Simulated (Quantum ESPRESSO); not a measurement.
# CSO (R3m) in Quantum ESPRESSO: notebook, part 2 of 2

Quantum ESPRESSO 7.5. Earlier steps stand in the parts before.

## 3. Phonons, PBEsol, target pressure 3 GPa, at which the enthalpy is minimised

The input, pw.in:

```
&CONTROL
  calculation = 'scf'
  prefix = 'pwscf'
  outdir = './tmp'
  pseudo_dir = './pseudo'
  tprnfor = .true.
  tstress = .true.
  disk_io = 'low'
/
&SYSTEM
  ibrav = 0
  celldm(1) = 8
  nat = 3
  ntyp = 3
  ecutwfc = 84
  nbnd = 14
  occupations = 'smearing'
  smearing = 'fd'
  degauss = 0.00367493
/
&ELECTRONS
  conv_thr = 6d-10
  electron_maxstep = 120
  mixing_beta = 0.5
/
ATOMIC_SPECIES
S     32.0600 S.upf
O     15.9990 O.upf
C     12.0110 C.upf
CELL_PARAMETERS alat
  0.7780921394884   0.4492317061790   0.4779872263270
 -0.7780921394884   0.4492317061790   0.4779872263270
  0.0000000000000  -0.8984634123816   0.4779872263270
ATOMIC_POSITIONS crystal
S      0.5410040000    0.5410040000    0.5410040000
O      0.9914930000    0.9914930000    0.9914930000
C      0.7977030000    0.7977030000    0.7977030000
K_POINTS automatic
2 2 2 1 1 1
```

The input, relax.in:

```
&CONTROL
  calculation = 'vc-relax'
  prefix = 'pwscf'
  outdir = './tmp'
  pseudo_dir = './pseudo'
  tprnfor = .true.
  tstress = .true.
  disk_io = 'low'
  nstep = 40
  forc_conv_thr = 0.0001
  etot_conv_thr = 1d-06
/
&SYSTEM
  ibrav = 0
  celldm(1) = 8
  nat = 3
  ntyp = 3
  ecutwfc = 84
  nbnd = 14
  occupations = 'smearing'
  smearing = 'fd'
  degauss = 0.00367493
/
&ELECTRONS
  conv_thr = 6d-10
  electron_maxstep = 120
  mixing_beta = 0.5
/
&IONS
  ion_dynamics = 'bfgs'
/
&CELL
  cell_dynamics = 'bfgs'
  press = 30
  press_conv_thr = 0.2
/
ATOMIC_SPECIES
S     32.0600 S.upf
O     15.9990 O.upf
C     12.0110 C.upf
CELL_PARAMETERS alat
  0.7780921394884   0.4492317061790   0.4779872263270
 -0.7780921394884   0.4492317061790   0.4779872263270
  0.0000000000000  -0.8984634123816   0.4779872263270
ATOMIC_POSITIONS crystal
S      0.5410040000    0.5410040000    0.5410040000
O      0.9914930000    0.9914930000    0.9914930000
C      0.7977030000    0.7977030000    0.7977030000
K_POINTS automatic
2 2 2 1 1 1
```

The input, scf2.in:

```
&CONTROL
  calculation = 'scf'
  prefix = 'pwscf'
  outdir = './tmp'
  pseudo_dir = './pseudo'
  tprnfor = .true.
  tstress = .true.
  disk_io = 'low'
/
&SYSTEM
  ibrav = 0
  celldm(1) = 8
  nat = 3
  ntyp = 3
  ecutwfc = 84
  nbnd = 14
  occupations = 'fixed'
/
&ELECTRONS
  conv_thr = 1d-13
  electron_maxstep = 120
  mixing_beta = 0.5
  startingpot = 'file'
  startingwfc = 'file'
/
ATOMIC_SPECIES
S     32.0600 S.upf
O     15.9990 O.upf
C     12.0110 C.upf
CELL_PARAMETERS alat
  0.6436097713514   0.3715882747349   0.4325867727523
 -0.6436097713514   0.3715882747349   0.4325867727523
  0.0000000000000  -0.7431765494935   0.4325867727320
ATOMIC_POSITIONS crystal
S      0.5152568400    0.5152568400    0.5152568400
O      1.0133584046    1.0133584046    1.0133584046
C      0.8015847554    0.8015847554    0.8015847554
K_POINTS automatic
2 2 2 1 1 1
```

The input, ph.in:

```
phonons of CSO
&INPUTPH
  prefix = 'pwscf'
  outdir = './tmp'
  tr2_ph = 1d-18
  fildyn = 'dyn'
  niter_ph = 90
  alpha_mix(1) = 0.7
  epsil = .true.
/
0.0000000000 0.0000000000 0.0000000000
```

The input, dynmat.in:

```
&INPUT
  fildyn = 'dyn'
  asr = 'crystal'
  lperm = .true.
  filout = 'dynmat.disp'
  fileig = 'dynmat.eig'
/
```

The input, dynmat_lo.in:

```
&INPUT
  fildyn = 'dyn'
  asr = 'crystal'
  filout = 'dynmat_lo.disp'
  fileig = 'dynmat_lo.eig'
  q(1) = 0
  q(2) = 0
  q(3) = 1
/
```

Potentials or basis: PseudoDojo 0.4.1 SR PBEsol standard.

Command:

```
> OMP_NUM_THREADS=1 pw.x -in pw.in > pw.out
> OMP_NUM_THREADS=1 pw.x -in relax.in > relax.out
> OMP_NUM_THREADS=1 pw.x -in scf2.in > scf2.out
> OMP_NUM_THREADS=1 ph.x -in ph.in > ph.out
> OMP_NUM_THREADS=1 dynmat.x -in dynmat.in > dynmat.out
> OMP_NUM_THREADS=1 dynmat.x -in dynmat_lo.in > dynmat_lo.out
```

pw.out:

```text
This program is part of the open-source Quantum ESPRESSO suite
     for quantum simulation of materials; please cite
         "P. Giannozzi et al., J. Phys.:Condens. Matter 21 395502 (2009);
         "P. Giannozzi et al., J. Phys.:Condens. Matter 29 465901 (2017);
         "P. Giannozzi et al., J. Chem. Phys. 152 154105 (2020);
     in publications or presentations arising from this work. More details at

     Message from routine setup:
     using ibrav=0 with symmetry is DISCOURAGED, use correct ibrav instead

     G-vector sticks info
     --------------------
     sticks:   dense  smooth     PW     G-vecs:    dense   smooth      PW
     Sum        1747    1747    477                53435    53435    7595

     Using Slab Decomposition

     bravais-lattice index     =            0
     lattice parameter (alat)  =       8.0000  a.u.
     unit-cell volume          =     513.2618 (a.u.)^3
     number of atoms/cell      =            3
     number of atomic types    =            3
     number of electrons       =        16.00
     number of Kohn-Sham states=           14
     kinetic-energy cutoff     =      84.0000  Ry
     charge density cutoff     =     336.0000  Ry
     scf convergence threshold =      6.0E-10
     mixing beta               =       0.5000
     number of iterations used =            8  plain     mixing
     Exchange-correlation= PBESOL
                           (   1   4  10   8   0   0   0)

     celldm(1)=   8.000000  celldm(2)=   0.000000  celldm(3)=   0.000000
     celldm(4)=   0.000000  celldm(5)=   0.000000  celldm(6)=   0.000000

     crystal axes: (cart. coord. in units of alat)
               a(1) = (   0.778092   0.449232   0.477987 )
               a(2) = (  -0.778092   0.449232   0.477987 )
               a(3) = (   0.000000  -0.898463   0.477987 )

     reciprocal axes: (cart. coord. in units 2 pi/alat)
               b(1) = (  0.642597  0.371004  0.697369 )
               b(2) = ( -0.642597  0.371004  0.697369 )
               b(3) = ( -0.000000 -0.742008  0.697369 )

     PseudoPot. # 1 for S  read from file:
     S.upf
     Pseudo is Norm-conserving + core correction, Zval =  6.0
     Generated using ONCVPSP code by D. R. Hamann
     Using radial grid of 1146 points,  6 beta functions with:
                l(1) =   0
                l(2) =   0
                l(3) =   1
                l(4) =   1
                l(5) =   2
                l(6) =   2

     PseudoPot. # 2 for O  read from file:
     O.upf
     Pseudo is Norm-conserving + core correction, Zval =  6.0
     Generated using ONCVPSP code by D. R. Hamann
     Using radial grid of  936 points,  5 beta functions with:
                l(1) =   0
                l(2) =   0
                l(3) =   1
                l(4) =   1
                l(5) =   2

     PseudoPot. # 3 for C  read from file:
     C.upf
     Pseudo is Norm-conserving + core correction, Zval =  4.0
     Generated using ONCVPSP code by D. R. Hamann
     Using radial grid of 1248 points,  4 beta functions with:
                l(1) =   0
                l(2) =   0
                l(3) =   1
                l(4) =   1

     atomic species   valence    mass     pseudopotential
     S                 6.00    32.06000     S ( 1.00)
     O                 6.00    15.99900     O ( 1.00)
     C                 4.00    12.01100     C ( 1.00)

      6 Sym. Ops. (no inversion) found

   Cartesian axes

     site n.     atom                  positions (alat units)
         1        S      tau(   1) = (   0.0000000  -0.0000000   0.7757790  )
         2        O      tau(   2) = (  -0.0000000  -0.0000000   1.4217630  )
         3        C      tau(   3) = (  -0.0000000  -0.0000000   1.1438755  )

     number of k points=     2  Fermi-Dirac smearing, width (Ry)=  0.0037
                       cart. coord. in units 2pi/alat
        k(    1) = (  -0.0000000   0.0000000   0.5230265), wk =   0.5000000
        k(    2) = (   0.0000000   0.3710038   0.1743422), wk =   1.5000000

     Dense  grid:    53435 G-vectors     FFT dimensions: (  48,  48,  48)

     Initial potential from superposition of free atoms

     starting charge      15.9999, renormalised to      16.0000
     Starting wfcs are   12 randomized atomic wfcs +    2 random wfcs

     Self-consistent Calculation

     iteration #  1     ecut=    84.00 Ry     beta= 0.50
     Davidson diagonalization with overlap
     ethr =  1.00E-02,  avg # of iterations =  6.0

     total energy              =     -66.85746333 Ry
     estimated scf accuracy    <       0.30047094 Ry

     iteration #  2     ecut=    84.00 Ry     beta= 0.50
     Davidson diagonalization with overlap
     ethr =  1.88E-03,  avg # of iterations =  2.0

     total energy              =     -66.90917177 Ry
     estimated scf accuracy    <       0.23995195 Ry

     iteration #  3     ecut=    84.00 Ry     beta= 0.50
     Davidson diagonalization with overlap
     ethr =  1.50E-03,  avg # of iterations =  1.0

     total energy              =     -66.95233493 Ry
     estimated scf accuracy    <       0.00950807 Ry

     iteration #  4     ecut=    84.00 Ry     beta= 0.50
     Davidson diagonalization with overlap
     ethr =  5.94E-05,  avg # of iterations =  1.0

     total energy              =     -66.95347977 Ry
     estimated scf accuracy    <       0.00083726 Ry

     iteration #  5     ecut=    84.00 Ry     beta= 0.50
     Davidson diagonalization with overlap
     ethr =  5.23E-06,  avg # of iterations =  4.5

     total energy              =     -66.95365328 Ry
     estimated scf accuracy    <       0.00019930 Ry

     iteration #  6     ecut=    84.00 Ry     beta= 0.50
     Davidson diagonalization with overlap
     ethr =  1.25E-06,  avg # of iterations =  1.5

     total energy              =     -66.95368687 Ry
     estimated scf accuracy    <       0.00000406 Ry

     iteration #  7     ecut=    84.00 Ry     beta= 0.50
     Davidson diagonalization with overlap
     ethr =  2.54E-08,  avg # of iterations =  3.0

     total energy              =     -66.95368799 Ry
     estimated scf accuracy    <       0.00000035 Ry

     iteration #  8     ecut=    84.00 Ry     beta= 0.50
     Davidson diagonalization with overlap
     ethr =  2.18E-09,  avg # of iterations =  2.5

     total energy              =     -66.95368809 Ry
     estimated scf accuracy    <       0.00000003 Ry

     iteration #  9     ecut=    84.00 Ry     beta= 0.50
     Davidson diagonalization with overlap
     ethr =  2.13E-10,  avg # of iterations =  2.5

     total energy              =     -66.95368810 Ry
     estimated scf accuracy    <          6.5E-09 Ry

     iteration # 10     ecut=    84.00 Ry     beta= 0.50
     Davidson diagonalization with overlap
     ethr =  4.08E-11,  avg # of iterations =  1.5

     End of self-consistent calculation

          k =-0.0000 0.0000 0.5230 (  6674 PWs)   bands (ev):

   -22.7699 -15.0917  -7.9338  -6.1583  -6.1323  -6.1323  -1.8847  -1.8847
     3.4113   3.4113   5.6641   7.0015   8.1573   8.1573

          k = 0.0000 0.3710 0.1743 (  6665 PWs)   bands (ev):

   -22.7709 -15.0878  -7.9913  -6.1861  -6.0559  -5.9930  -2.1015  -1.9493
     3.3642   3.5998   5.6077   6.6836   8.6650   8.8181

     the Fermi energy is     1.1709 ev

!    total energy              =     -66.95368810 Ry
     estimated scf accuracy    <          1.1E-10 Ry
     smearing contrib. (-TS)   =       0.00000000 Ry
     internal energy E=F+TS    =     -66.95368810 Ry

     The total energy is F=E-TS. E is the sum of the following terms:
     one-electron contribution =     -42.60614997 Ry
     hartree contribution      =      26.07319703 Ry
     xc contribution           =     -18.44830052 Ry
     ewald contribution        =     -31.97243463 Ry

     convergence has been achieved in  10 iterations

     Forces acting on atoms (cartesian axes, Ry/au):

     atom    1 type  1   force =    -0.00000000   -0.00000000   -0.01089171
     atom    2 type  2   force =    -0.00000000    0.00000000   -0.03768070
     atom    3 type  3   force =    -0.00000000    0.00000000    0.04857242

     Total force =     0.062432     Total SCF correction =     0.000023

     Computing stress (Cartesian axis) and pressure

          total   stress  (Ry/bohr**3)                   (kbar)     P=       -7.84
  -0.00001267   0.00000000  -0.00000000           -1.86        0.00       -0.00
   0.00000000  -0.00001267  -0.00000000            0.00       -1.86       -0.00
  -0.00000000  -0.00000000  -0.00013460           -0.00       -0.00      -19.80

=------------------------------------------------------------------------------=
   JOB DONE.
=------------------------------------------------------------------------------=
```

What came out:

| Property | Result |
| --- | --- |
| Free energy | -910.8730 eV |
| Relaxed volume | 15.70 Å³/atom |
| Relaxed cell | a = 3.640 Å, b = 3.640 Å, c = 3.640 Å, α = 96.91°, β = 96.91°, γ = 96.91° |
| Space group after relaxing (to 0.05 Å) | R3m (No. 160) |
| Pressure after relaxing | 3.0 GPa |
| Electronic dielectric tensor (diagonal) | 2.43, 2.43, 4.67 |
| Born charges (mean of the diagonal) | S +0.07; O -1.44; C +1.63 e |
| Highest phonon frequency at Γ, LO-TO splitting left out | 2003 cm⁻¹ |
| Static dielectric tensor (diagonal) | 3.27, 3.27, 5.21 |

The path:
```tsv
step	energy change (eV)	largest force (eV/Å)	pressure (GPa)	volume (Å³)
1	0.0000	1.2488	-0.78	76.06
2	0.0919	4.9618	3.37	74.60
3	-0.0060	0.4926	0.26	75.63
4	-0.0066	0.6654	0.70	74.10
5	-0.0087	0.7801	0.93	71.91
6	-0.0126	0.8174	1.07	68.75
7	-0.0161	0.8305	1.33	64.21
8	-0.0103	0.8525	2.00	57.81
9	0.0513	0.8121	4.11	49.11
10	0.0923	0.2076	3.89	46.43
11	0.0746	0.0779	2.86	47.30
12	0.0758	0.0554	2.93	47.22
13	0.0768	0.0574	2.98	47.16
14	0.0778	0.0537	3.03	47.09
15	0.0785	0.0510	3.06	47.04
16	0.0782	0.0249	3.04	47.05
17	0.0777	0.0099	3.02	47.08
18	0.0774	0.0006	3.00	47.10
```

Final structure:
```
S O C
1.0
     2.72467    1.57309    1.83132
    -2.72467    1.57309    1.83132
     0.00000   -3.14618    1.83132
S O C
1 1 1
Cartesian
  0.0000 0.0000 2.8308
  0.0000 0.0000 5.5674
  0.0000 0.0000 4.4039
```

Phonon frequencies in cm⁻¹ (negative: imaginary):
```csv
q point,frequencies
"(0.000, 0.000, 0.000)",-4 -4 -4 180 180 462 462 846 2003
```

Electronic dielectric tensor:
```
2.43 0.00 0.00
0.00 2.43 0.00
0.00 0.00 4.67
```

Born effective charge tensors (e):
atom 1, S
```
 0.50  0.00  0.00
 0.00  0.50  0.00
 0.00  0.00 -0.79
```
atom 2, O
```
-0.56  0.00  0.00
 0.00 -0.56  0.00
 0.00  0.00 -3.21
```
atom 3, C
```
0.37 0.00 0.00
0.00 0.37 0.00
0.00 0.00 4.14
```

Optical modes at Γ, degenerate ones joined, polar ones without the macroscopic field:
```tsv
cm⁻¹	components	symmetry	active in	IR intensity, summed ((D/Å)²/amu)
180	2	E	IR and Raman	1.10
462	2	E	IR and Raman	0.66
846	1	A1	IR and Raman	0.00
2003	1	A1	IR and Raman	48.03
```

Zone-centre frequencies without and with the macroscopic field along z (cm⁻¹):
|  | optical modes in rising order |
| --- | --- |
| without | 180 180 462 462 846 2003 |
| with the field | 180 180 462 462 846 2116 |

Static dielectric tensor, electrons and zone-centre modes:
```
3.27 0.00 0.00
0.00 3.27 0.00
0.00 0.00 5.21
```

Caveat: the k mesh is coarse (spacing up to 0.76 Å⁻¹), so the values aren't converged; the mesh is thin for the dielectric tensor, Born charges and intensities, which usually come out too large; the volume moved by over 15 % at a fixed basis, so the end points are rough; the Born charges break their sum rule by 0.26 e, a sign of too thin a mesh.
